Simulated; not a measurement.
# GeH₃F (singlet): the correlation ladder at distance Ge1–F2 = 3.896 Å, cc-pVDZ, part 2 of 2

Gaussian basis; cc-pVDZ, core rule «outside noble gas», up to 15 orbitals frozen. Earlier steps stand in the parts before.

## (7) CCSDT(Q) on RHF

Input file in.yaml:

```yaml
crystal:
  periodic: [false, false, false]
  atoms:
    - {symbol: Ge, position_ang: [-0.768186, -0.005495, 0.003531]}
    - {symbol: F, position_ang: [3.127673, 0.022373, -0.014377]}
    - {symbol: H, position_ang: [-1.207611, 1.463370, 0.006471]}
    - {symbol: H, position_ang: [-1.185959, -0.745326, 1.279769]}
    - {symbol: H, position_ang: [-1.197690, -0.743733, -1.269732]}
basis:
  gaussian: {orbitals: cc-pVDZ}
magnetization: {spin_polarized: false}
correlation: {method: ccsdt_q, electrons: outside_noble_gas}
```

The run is started by

```console
dft run in.yaml --threads 1 --pin off --events-out ev --progress --plain --max-ram 2393MiB
```

The log of the run:

```text
Functional definition: HF
  name "HF"
  cite "Fock, Z. Phys. 61, 126 (1930) doi:10.1007/BF01340294"
  parent pbe
  exchange = exact_x
  correlation = 0
1026 factors; integrals over basis functions are off by at most 1.7e-7 eV
mean field evaluation 1: about -59215.8216 eV, gradient 4.2e1 eV
mean field evaluation 2: about -59215.8306 eV, gradient 4.2e1 eV
mean field evaluation 4: about -59218.1319 eV, gradient 2.2e1 eV
mean field evaluation 8: about -59219.4858 eV, gradient 3.1e0 eV
mean field evaluation 16: about -59219.5382 eV, gradient 2.2e-6 eV
mean field evaluation 32: about -59219.5381 eV, gradient 4.6e-2 eV
mean field -59219.53815139 eV, -2176.2778866190 hartree, gradient 3.3e-6 eV, S^2 0.000000; 0 other end points of the search recorded, 0 dependent functions left out; unrestricted orbitals would lower it
unrestricted determinant -59223.13434665 eV, -2176.4100443573 hartree, S^2 1.0000
15 core orbitals not correlated: weight in the atoms' cores, before any rotation towards them, 1.000 or more for the frozen orbitals, at most 0.000 for the correlated occupied ones
reference -59219.53815139 eV, -2176.2778866190 hartree; 7, 7 occupied and 34, 34 virtual orbitals, 1026 factors
second order -8.78198283 eV of doubles, -0.00000000 eV of singles
cycle   1  -8.39219563 eV  change   -4.3e-1 eV  update   2.5e-1
cycle   2  -9.51457817 eV  change    -1.1e0 eV  update   2.2e-1
cycle   3  -9.03838044 eV  change    4.8e-1 eV  update   3.0e-1
cycle   4  -10.21865839 eV  change    -1.2e0 eV  update   3.1e-1
cycle   5  -9.15945576 eV  change     1.1e0 eV  update   4.0e-1
cycle   6  -10.87685883 eV  change    -1.7e0 eV  update   4.8e-1
cycle   7  -8.87176555 eV  change     2.0e0 eV  update   6.4e-1
cycle   8  -11.61044422 eV  change    -2.7e0 eV  update   8.3e-1
cycle   9  0.00000000 eV  change     1.2e1 eV  update    1.1e0  0.27 s: diverged, restarted
cycle  10  -7.70476795 eV  change    -7.7e0 eV  update   3.0e-1
cycle  11  -8.39809076 eV  change   -6.9e-1 eV  update   2.0e-1
cycle  12  -9.25046497 eV  change   -8.5e-1 eV  update   1.5e-1
cycle  13  -9.20405551 eV  change    4.6e-2 eV  update   1.8e-1
cycle  14  -9.77469595 eV  change   -5.7e-1 eV  update   1.5e-1
cycle  15  -9.60487918 eV  change    1.7e-1 eV  update   1.7e-1
cycle  16  -10.14301537 eV  change   -5.4e-1 eV  update   1.5e-1
cycle  17  -9.88425244 eV  change    2.6e-1 eV  update   1.7e-1
cycle  18  -10.44886171 eV  change   -5.6e-1 eV  update   1.7e-1
cycle  19  -10.07501437 eV  change    3.7e-1 eV  update   1.9e-1
cycle  20  -10.62663015 eV  change   -5.5e-1 eV  update   1.9e-1
cycle  21  -10.30017762 eV  change    3.3e-1 eV  update   1.8e-1
cycle  22  -10.72805612 eV  change   -4.3e-1 eV  update   1.8e-1
cycle  23  -10.45970143 eV  change    2.7e-1 eV  update   1.8e-1
cycle  24  -10.81399366 eV  change   -3.5e-1 eV  update   1.8e-1
cycle  25  -10.57204799 eV  change    2.4e-1 eV  update   1.9e-1
cycle  26  -10.88554546 eV  change   -3.1e-1 eV  update   2.0e-1
cycle  27  -10.64938667 eV  change    2.4e-1 eV  update   2.1e-1
cycle  28  -10.94459696 eV  change   -3.0e-1 eV  update   2.3e-1
cycle  29  -10.73730255 eV  change    2.1e-1 eV  update   2.1e-1
cycle  30  -10.92001215 eV  change   -1.8e-1 eV  update   1.7e-1
cycle  31  -10.81250975 eV  change    1.1e-1 eV  update   1.5e-1
cycle  32  -10.91925885 eV  change   -1.1e-1 eV  update   1.2e-1
cycle  33  -10.85994224 eV  change    5.9e-2 eV  update   1.1e-1
cycle  34  -10.92587344 eV  change   -6.6e-2 eV  update   9.3e-2
cycle  35  -10.89155505 eV  change    3.4e-2 eV  update   8.3e-2
cycle  36  -10.93407647 eV  change   -4.3e-2 eV  update   7.5e-2
cycle  37  -10.91346167 eV  change    2.1e-2 eV  update   6.9e-2
cycle  38  -10.94181067 eV  change   -2.8e-2 eV  update   6.4e-2
cycle  39  -10.92901576 eV  change    1.3e-2 eV  update   6.1e-2
cycle  40  -10.94843560 eV  change   -1.9e-2 eV  update   5.8e-2
cycle  41  -10.94023051 eV  change    8.2e-3 eV  update   5.5e-2
cycle  42  -10.95385647 eV  change   -1.4e-2 eV  update   5.3e-2
cycle  43  -10.94839952 eV  change    5.5e-3 eV  update   5.2e-2
cycle  44  -10.95817940 eV  change   -9.8e-3 eV  update   5.0e-2
cycle  45  -10.95439318 eV  change    3.8e-3 eV  update   4.9e-2
cycle  46  -10.96157140 eV  change   -7.2e-3 eV  update   4.8e-2
cycle  47  -10.95881488 eV  change    2.8e-3 eV  update   4.7e-2
cycle  48  -10.96420362 eV  change   -5.4e-3 eV  update   4.7e-2
cycle  49  -10.96209121 eV  change    2.1e-3 eV  update   4.6e-2
cycle  50  -10.96622980 eV  change   -4.1e-3 eV  update   4.5e-2
cycle  51  -10.96452776 eV  change    1.7e-3 eV  update   4.5e-2
cycle  52  -10.96777977 eV  change   -3.3e-3 eV  update   4.5e-2
cycle  53  -10.96634556 eV  change    1.4e-3 eV  update   4.4e-2
cycle  54  -10.96895952 eV  change   -2.6e-3 eV  update   4.4e-2
cycle  55  -10.96770563 eV  change    1.3e-3 eV  update   4.4e-2
cycle  56  -10.96985368 eV  change   -2.1e-3 eV  update   4.3e-2
cycle  57  -10.96872589 eV  change    1.1e-3 eV  update   4.3e-2
cycle  58  -10.97052884 eV  change   -1.8e-3 eV  update   4.3e-2
cycle  59  -10.96949316 eV  change    1.0e-3 eV  update   4.3e-2
cycle  60  -10.97103689 eV  change   -1.5e-3 eV  update   4.2e-2
cycle  61  -10.97007155 eV  change    9.7e-4 eV  update   4.2e-2
cycle  62  -10.97141792 eV  change   -1.3e-3 eV  update   4.2e-2
cycle  63  -10.97050862 eV  change    9.1e-4 eV  update   4.2e-2
cycle  64  -10.97170273 eV  change   -1.2e-3 eV  update   4.2e-2
cycle  65  -10.97083969 eV  change    8.6e-4 eV  update   4.2e-2
cycle  66  -10.97191488 eV  change   -1.1e-3 eV  update   4.2e-2
cycle  67  -10.97109111 eV  change    8.2e-4 eV  update   4.1e-2
cycle  68  -10.97189856 eV  change   -8.1e-4 eV  update   3.6e-2
cycle  69  -10.97148453 eV  change    4.1e-4 eV  update   2.5e-2
cycle  70  -10.97170354 eV  change   -2.2e-4 eV  update   1.8e-2
cycle  71  -10.97174308 eV  change   -4.0e-5 eV  update   1.6e-4
cycle  72  -10.97184117 eV  change   -9.8e-5 eV  update   4.5e-5
cycle  73  -10.97219132 eV  change   -3.5e-4 eV  update   3.6e-5
cycle  74  -10.97220123 eV  change   -9.9e-6 eV  update   5.3e-5
cycle  75  -10.97220509 eV  change   -3.9e-6 eV  update   2.6e-5
cycle  76  -10.97220592 eV  change   -8.3e-7 eV  update   9.2e-6
cycle  77  -10.97220577 eV  change    1.4e-7 eV  update   9.9e-7
cycle  78  -10.97220575 eV  change    2.9e-8 eV  update   6.0e-7
cycle  79  -10.97220576 eV  change   -1.2e-8 eV  update   9.9e-8
perturbative correction -0.20743144 eV, -0.0076229648 hartree
WARN: these amplitudes may be one of several solutions (largest doubles amplitude 1.19, level shift 13.17 eV)
Total energy: -59230.71778859 eV, -2176.6887307081 hartree
```

Run time: 31 s. Hardware: 1 thread of Intel Xeon 6975P-C, shared host; peak memory 0.41 GiB.

From the report: correlation -11.1796 eV; T1 0.191; largest double amplitude 1.19. The report flags that the cluster equations may have other roots.

## (8) CCSDT(Q) on UHF

Changes to in.yaml since step 7:

```diff
@@ -10,3 +10,3 @@
   gaussian: {orbitals: cc-pVDZ}
-magnetization: {spin_polarized: false}
+magnetization: {spin_polarized: true, initial_magnetization: 0}
 correlation: {method: ccsdt_q, electrons: outside_noble_gas}
```

Same command.

The log of the run:

```text
Functional definition: HF
  name "HF"
  cite "Fock, Z. Phys. 61, 126 (1930) doi:10.1007/BF01340294"
  parent pbe
  exchange = exact_x
  correlation = 0
1026 factors; integrals over basis functions are off by at most 1.7e-7 eV
mean field evaluation 1: about -59215.8319 eV, gradient 3.0e1 eV
mean field evaluation 2: about -59215.8333 eV, gradient 3.0e1 eV
mean field evaluation 4: about -59218.1457 eV, gradient 1.6e1 eV
mean field evaluation 8: about -59219.4987 eV, gradient 2.1e0 eV
mean field evaluation 16: about -59219.5382 eV, gradient 6.2e-3 eV
mean field evaluation 32: about -59223.1343 eV, gradient 7.2e-4 eV
mean field evaluation 64: about -59219.5382 eV, gradient 6.0e-5 eV
mean field evaluation 96: about -59223.1342 eV, gradient 3.1e-2 eV
mean field evaluation 128: about -59223.1320 eV, gradient 1.8e-1 eV
mean field evaluation 160: about -59217.4240 eV, gradient 1.2e0 eV
mean field evaluation 192: about -59223.1343 eV, gradient 1.0e-3 eV
mean field evaluation 224: about -59223.1090 eV, gradient 1.2e-2 eV
mean field evaluation 256: about -59223.1090 eV, gradient 1.7e-3 eV
mean field evaluation 288: about -59223.1343 eV, gradient 7.7e-3 eV
mean field evaluation 320: about -59216.9271 eV, gradient 7.1e-1 eV
mean field evaluation 352: about -59216.8681 eV, gradient 2.2e-2 eV
mean field evaluation 384: about -59219.6432 eV, gradient 7.0e0 eV
mean field evaluation 416: about -59217.4615 eV, gradient 1.4e-3 eV
mean field evaluation 448: about -59216.9025 eV, gradient 6.2e-3 eV
mean field evaluation 480: about -59217.3830 eV, gradient 2.5e-2 eV
mean field evaluation 512: about -59217.3802 eV, gradient 5.4e-2 eV
mean field evaluation 544: about -59223.1029 eV, gradient 2.2e0 eV
mean field evaluation 576: about -59223.1335 eV, gradient 1.9e-1 eV
mean field evaluation 608: about -59223.1090 eV, gradient 4.2e-4 eV
mean field -59223.13434666 eV, -2176.4100443574 hartree, gradient 9.9e-7 eV, S^2 1.000038; 13 other end points of the search recorded, 0 dependent functions left out
determinant -59223.13434666 eV, -2176.4100443574 hartree, with singles and doubles -59230.44087200 eV, -2176.6785542112 hartree
determinant -59223.10896669 eV, -2176.4091116608 hartree, with singles and doubles -59230.40362757 eV, -2176.6771855036 hartree
determinant -59219.53815139 eV, -2176.2778866190 hartree, with singles and doubles -59228.80492577 eV, -2176.6184342961 hartree
determinant -59223.13434666 eV, -2176.4100443574 hartree, with singles and doubles -59230.44254618 eV, -2176.6786157363 hartree
determinant -59223.10896669 eV, -2176.4091116608 hartree, with singles and doubles -59230.40373387 eV, -2176.6771894103 hartree
15 core orbitals not correlated, not the lowest: weight in the atoms' cores, before any rotation towards them, 0.999 or more for the frozen orbitals, at most 0.000 for the correlated occupied ones
reference -59223.13434666 eV, -2176.4100443574 hartree; 7, 7 occupied and 34, 34 virtual orbitals, 1026 factors
second order -6.31467397 eV of doubles, -0.00000000 eV of singles
cycle   1  -7.05116398 eV  change   -7.4e-1 eV  update   6.1e-2
cycle   2  -7.37323897 eV  change   -3.2e-1 eV  update   2.4e-2
cycle   3  -7.40575565 eV  change   -3.3e-2 eV  update   1.1e-2
cycle   4  -7.40476278 eV  change    9.9e-4 eV  update   5.3e-3
cycle   5  -7.40576083 eV  change   -1.0e-3 eV  update   4.1e-3
cycle   6  -7.40612230 eV  change   -3.6e-4 eV  update   2.7e-3
cycle   7  -7.40667346 eV  change   -5.5e-4 eV  update   1.6e-3
cycle   8  -7.40712016 eV  change   -4.5e-4 eV  update   1.2e-3
cycle   9  -7.40720184 eV  change   -8.2e-5 eV  update   1.1e-3
cycle  10  -7.40721063 eV  change   -8.8e-6 eV  update   1.1e-3
cycle  11  -7.40744099 eV  change   -2.3e-4 eV  update   1.1e-3
cycle  12  -7.40799922 eV  change   -5.6e-4 eV  update   1.1e-3
cycle  13  -7.40994306 eV  change   -1.9e-3 eV  update   1.1e-3
cycle  14  -7.41266805 eV  change   -2.7e-3 eV  update   1.1e-3
cycle  15  -7.41526863 eV  change   -2.6e-3 eV  update   1.1e-3
cycle  16  -7.41744013 eV  change   -2.2e-3 eV  update   1.2e-3
cycle  17  -7.41875063 eV  change   -1.3e-3 eV  update   1.5e-3
cycle  18  -7.41968129 eV  change   -9.3e-4 eV  update   1.7e-3
cycle  19  -7.42021107 eV  change   -5.3e-4 eV  update   1.7e-3
cycle  20  -7.42029597 eV  change   -8.5e-5 eV  update   1.4e-3
cycle  21  -7.42028054 eV  change    1.5e-5 eV  update   9.4e-4
cycle  22  -7.42026082 eV  change    2.0e-5 eV  update   3.9e-4
cycle  23  -7.42024620 eV  change    1.5e-5 eV  update   8.0e-5
cycle  24  -7.42024012 eV  change    6.1e-6 eV  update   9.9e-5
cycle  25  -7.42024006 eV  change    5.9e-8 eV  update   1.0e-4
cycle  26  -7.42024069 eV  change   -6.3e-7 eV  update   8.0e-5
cycle  27  -7.42024010 eV  change    6.0e-7 eV  update   2.6e-5
cycle  28  -7.42023880 eV  change    1.3e-6 eV  update   1.7e-5
cycle  29  -7.42023896 eV  change   -1.5e-7 eV  update   1.7e-5
cycle  30  -7.42023932 eV  change   -3.7e-7 eV  update   4.5e-6
cycle  31  -7.42024139 eV  change   -2.1e-6 eV  update   7.9e-6
cycle  32  -7.42024774 eV  change   -6.3e-6 eV  update   1.6e-5
cycle  33  -7.42025801 eV  change   -1.0e-5 eV  update   2.5e-5
cycle  34  -7.42026640 eV  change   -8.4e-6 eV  update   1.9e-5
cycle  35  -7.42027185 eV  change   -5.4e-6 eV  update   2.5e-5
cycle  36  -7.42027550 eV  change   -3.6e-6 eV  update   1.9e-5
cycle  37  -7.42027865 eV  change   -3.2e-6 eV  update   1.2e-5
cycle  38  -7.42028079 eV  change   -2.1e-6 eV  update   1.3e-5
cycle  39  -7.42028202 eV  change   -1.2e-6 eV  update   6.4e-6
cycle  40  -7.42028276 eV  change   -7.4e-7 eV  update   4.2e-6
cycle  41  -7.42028347 eV  change   -7.1e-7 eV  update   4.7e-6
cycle  42  -7.42028372 eV  change   -2.5e-7 eV  update   4.1e-6
cycle  43  -7.42028335 eV  change    3.7e-7 eV  update   2.5e-6
cycle  44  -7.42028360 eV  change   -2.5e-7 eV  update   3.6e-7
perturbative correction -0.01130828 eV, -0.0004155717 hartree
Total energy: -59230.56593854 eV, -2176.6831503217 hartree
```

Wall time 55 s (1 thread of Intel Xeon 6975P-C, shared host); peak memory 0.65 GiB.

From the report: ⟨S²⟩ of the determinant 1.000 (pure singlet: 0.00); correlation -7.4316 eV; T1 0.018; largest double amplitude 0.30. The determinant is far from a pure spin state, so its energy mixes those of several spin states (harmless only where they are near-degenerate, as at dissociation).

## (9) CASSCF and MRCISD+Q, 2 electrons in 2 orbitals

Changes to in.yaml since step 8:

```diff
@@ -10,3 +10,2 @@
   gaussian: {orbitals: cc-pVDZ}
-magnetization: {spin_polarized: true, initial_magnetization: 0}
-correlation: {method: ccsdt_q, electrons: outside_noble_gas}
+correlation: {method: fic_mrcisd_q, electrons: outside_noble_gas, active_space: {window: {electrons: 2, orbitals: 2}}}
```

Same command.

The log of the run:

```text
Functional definition: HF
  name "HF"
  cite "Fock, Z. Phys. 61, 126 (1930) doi:10.1007/BF01340294"
  parent pbe
  exchange = exact_x
  correlation = 0
585 factors; integrals over basis functions are off by at most 1.0e-3 eV
mean field evaluation 1: about -59215.8329 eV, gradient 4.2e1 eV
mean field evaluation 2: about -59215.8329 eV, gradient 4.2e1 eV
mean field evaluation 4: about -59218.1451 eV, gradient 2.2e1 eV
mean field evaluation 8: about -59219.4990 eV, gradient 3.0e0 eV
mean field evaluation 16: about -59219.5381 eV, gradient 1.0e-4 eV
mean field -59219.53805921 eV, -2176.2778832315 hartree, gradient 1.8e-6 eV, S^2 0.000000; 0 other end points of the search recorded, 0 dependent functions left out; unrestricted orbitals would lower it
reference -59219.53805921 eV, -2176.2778832315 hartree; 22, 22 occupied and 34, 34 virtual orbitals, 585 factors
state -59223.03430778 eV, -2176.4063679965 hartree
contracted CI cycle   1: correlation 0.00000000 eV, 0.0000000000 hartree, residual 2.93e1 eV
contracted CI cycle   2: correlation -6.81412617 eV, -0.2504145179 hartree, residual 2.77e0 eV
contracted CI cycle   3: correlation -6.90880575 eV, -0.2538939283 hartree, residual 5.67e-1 eV
contracted CI cycle   4: correlation -6.91278852 eV, -0.2540402923 hartree, residual 1.39e-1 eV
contracted CI cycle   5: correlation -6.91304963 eV, -0.2540498880 hartree, residual 3.69e-2 eV
contracted CI cycle   6: correlation -6.91306971 eV, -0.2540506261 hartree, residual 1.10e-2 eV
contracted CI cycle   7: correlation -6.91307162 eV, -0.2540506963 hartree, residual 4.45e-3 eV
contracted CI cycle   8: correlation -6.91307195 eV, -0.2540507085 hartree, residual 1.77e-3 eV
contracted CI cycle   9: correlation -6.91307202 eV, -0.2540507109 hartree, residual 6.88e-4 eV
state -59223.03430778 eV, -2176.4063679965 hartree; corrected -59230.52432302 eV, -2176.6816209797 hartree
Total energy: -59230.52432302 eV, -2176.6816209797 hartree
```

Wall time 1.1 s (1 thread of Intel Xeon 6975P-C, shared host).

From the report: 4 determinants; active occupations 1.18, 0.82.

## (10) CASSCF and NEVPT2, 2 electrons in 2 orbitals

Changes to in.yaml since step 9:

```diff
@@ -10,2 +10,2 @@
   gaussian: {orbitals: cc-pVDZ}
-correlation: {method: fic_mrcisd_q, electrons: outside_noble_gas, active_space: {window: {electrons: 2, orbitals: 2}}}
+correlation: {method: sc_nevpt2, electrons: outside_noble_gas, active_space: {window: {electrons: 2, orbitals: 2}}}
```

Same command.

The log of the run:

```text
Functional definition: HF
  name "HF"
  cite "Fock, Z. Phys. 61, 126 (1930) doi:10.1007/BF01340294"
  parent pbe
  exchange = exact_x
  correlation = 0
585 factors; integrals over basis functions are off by at most 1.0e-3 eV
mean field evaluation 1: about -59215.8329 eV, gradient 4.2e1 eV
mean field evaluation 2: about -59215.8329 eV, gradient 4.2e1 eV
mean field evaluation 4: about -59218.1451 eV, gradient 2.2e1 eV
mean field evaluation 8: about -59219.4990 eV, gradient 3.0e0 eV
mean field evaluation 16: about -59219.5381 eV, gradient 1.0e-4 eV
mean field -59219.53805921 eV, -2176.2778832315 hartree, gradient 1.8e-6 eV, S^2 0.000000; 0 other end points of the search recorded, 0 dependent functions left out; unrestricted orbitals would lower it
reference -59219.53805921 eV, -2176.2778832315 hartree; 22, 22 occupied and 34, 34 virtual orbitals, 585 factors
state -59223.03430778 eV, -2176.4063679965 hartree
state -59223.03430778 eV, -2176.4063679965 hartree; corrected -59229.49661072 eV, -2176.6438532491 hartree
Total energy: -59229.49661072 eV, -2176.6438532491 hartree
```

It took 0.96 s on 1 thread of Intel Xeon 6975P-C, shared host.

From the report: 4 determinants; active occupations 1.18, 0.82.

## (11) CASSCF and NEVPT2, 14 electrons in 11 orbitals

Changes to in.yaml since step 10:

```diff
@@ -10,2 +10,2 @@
   gaussian: {orbitals: cc-pVDZ}
-correlation: {method: sc_nevpt2, electrons: outside_noble_gas, active_space: {window: {electrons: 2, orbitals: 2}}}
+correlation: {method: sc_nevpt2, electrons: outside_noble_gas, active_space: {window: {electrons: 14, orbitals: 11}, shells: [{species: F, l: s, shell: 2}, {species: F, l: p, shell: 2}, {species: Ge, l: s, shell: 4}, {species: Ge, l: p, shell: 4}, {species: H, l: s, shell: 1}]}}
```

Launched as before.

The log of the run:

```text
Functional definition: HF
  name "HF"
  cite "Fock, Z. Phys. 61, 126 (1930) doi:10.1007/BF01340294"
  parent pbe
  exchange = exact_x
  correlation = 0
1026 factors; integrals over basis functions are off by at most 1.7e-7 eV
mean field evaluation 1: about -59215.8216 eV, gradient 4.2e1 eV
mean field evaluation 2: about -59215.8306 eV, gradient 4.2e1 eV
mean field evaluation 4: about -59218.1319 eV, gradient 2.2e1 eV
mean field evaluation 8: about -59219.4858 eV, gradient 3.1e0 eV
mean field evaluation 16: about -59219.5382 eV, gradient 2.2e-6 eV
mean field -59219.53815139 eV, -2176.2778866190 hartree, gradient 3.3e-6 eV, S^2 0.000000; 0 other end points of the search recorded, 0 dependent functions left out; unrestricted orbitals would lower it
reference -59219.53815139 eV, -2176.2778866190 hartree; 22, 22 occupied and 34, 34 virtual orbitals, 1026 factors
state -59224.27055352 eV, -2176.4517991893 hartree
state -59224.27055352 eV, -2176.4517991893 hartree; corrected -59229.20641070 eV, -2176.6331885951 hartree
Total energy: -59229.20641070 eV, -2176.6331885951 hartree
Checks for a lower state left out: starts, orbital_swaps
```

Wall time 6.5 s (1 thread of Intel Xeon 6975P-C, shared host).

From the report: 54,692 determinants; active occupations 2.00, 2.00, 2.00, 1.99, 1.97, 1.97, 1.19, 0.81, 0.03, 0.02, 0.02.

## (12) Natural occupations

Natural occupations of the CASSCF valence state about the gap (report; correlated orbitals 3 to 11): 2.000, 1.985, 1.971, 1.971, 1.186, 0.815, 0.032, 0.020, 0.020. The count of effectively unpaired electrons, Σ n²(2 − n)², is 1.88; a single determinant of this spin has 0.

## (13) All levels against the top one

No level here is safe as a reference; RCCSDT(Q) serves as a yardstick only. Rows without a time come out of other runs: HF, MP2 and CCSD of CCSD(T), CCSDT of CCSDT(Q), CASSCF and MRCISD of the multireference runs.

Differences are taken before rounding.

| method | energy from the lowest RHF (meV) | from RCCSDT(Q) (meV) | time |
| --- | --- | --- | --- |
| RHF | 0.0 | +11179.7 |  |
| UHF | -3596.2 | +7583.5 |  |
| RMP2 | -8781.9 | +2397.8 |  |
| UMP2 | -9910.8 | +1268.9 |  |
| CISD | -8452.3 | +2727.4 | 1.2 s |
| RCCSD | -10093.4 | +1086.3 |  |
| UCCSD | -10904.4 | +275.4 |  |
| RCCSD(T) | -13555.6 | -2375.9 | 1.1 s |
| UCCSD(T) | -10986.4 | +193.3 | 9.5 s |
| BCCD(T) | -11045.2 | +134.5 | 1.7 s |
| RCCSDT | -10972.3 | +207.4 |  |
| UCCSDT | -11016.6 | +163.2 |  |
| RCCSDT(Q) | -11179.7 | 0 | 31 s |
| UCCSDT(Q) | -11027.9 | +151.9 | 55 s |
| CASSCF pair | -3496.2 | +7683.5 |  |
| NEVPT2 pair | -9958.6 | +1221.2 | 0.96 s |
| MRCISD pair | -10409.3 | +770.4 |  |
| MRCISD+Q pair | -10986.3 | +193.5 | 1.1 s |
| CASSCF valence | -4732.5 | +6447.2 |  |
| NEVPT2 valence | -9668.4 | +1511.4 | 6.5 s |

Among the levels timed on like hardware and quicker than the yardstick, those that no quicker one beats, quickest first: NEVPT2 pair (0.96 s, +1221.2 meV); MRCISD+Q pair (1.1 s, +193.5 meV); BCCD(T) (1.7 s, +134.5 meV).

The program flags RCCSD(T), BCCD(T), RCCSDT(Q) as in doubt (see the logs), so the zero of the table is itself unsure.

## (14) Outcome

The summary covers parts 1 to 2.

| quantity | value |
| --- | --- |
| RCCSDT(Q) below the RHF energy | -11.1797 eV |
| RMP2 from RCCSDT(Q) | +2397.8 meV |
| UMP2 from RCCSDT(Q) | +1268.9 meV |
| RCCSD from RCCSDT(Q) | +1086.3 meV |
| RCCSD(T) from RCCSDT(Q) | -2375.9 meV |
| UCCSD(T) from RCCSDT(Q) | +193.3 meV |
| UCCSDT(Q) from RCCSDT(Q) | +151.9 meV |
| NEVPT2 pair from RCCSDT(Q) | +1221.2 meV |
| MRCISD+Q pair from RCCSDT(Q) | +193.5 meV |
| NEVPT2 valence from RCCSDT(Q) | +1511.4 meV |
| T1 diagnostic | 0.160 |
| effectively unpaired electrons | 1.88 |

RCCSD(T) lands -2375.9 meV from the yardstick (21.3 % of the correlation energy). CCSD(T) misses by -2375.9 meV on the restricted determinant and by +193.3 meV on the unrestricted one; the two need not hold the same state or core. With 1.9 effectively unpaired electrons against 0 the state is strongly multireference. Warnings: restricted reference is unstable; spin contamination; large T1 diagnostic.
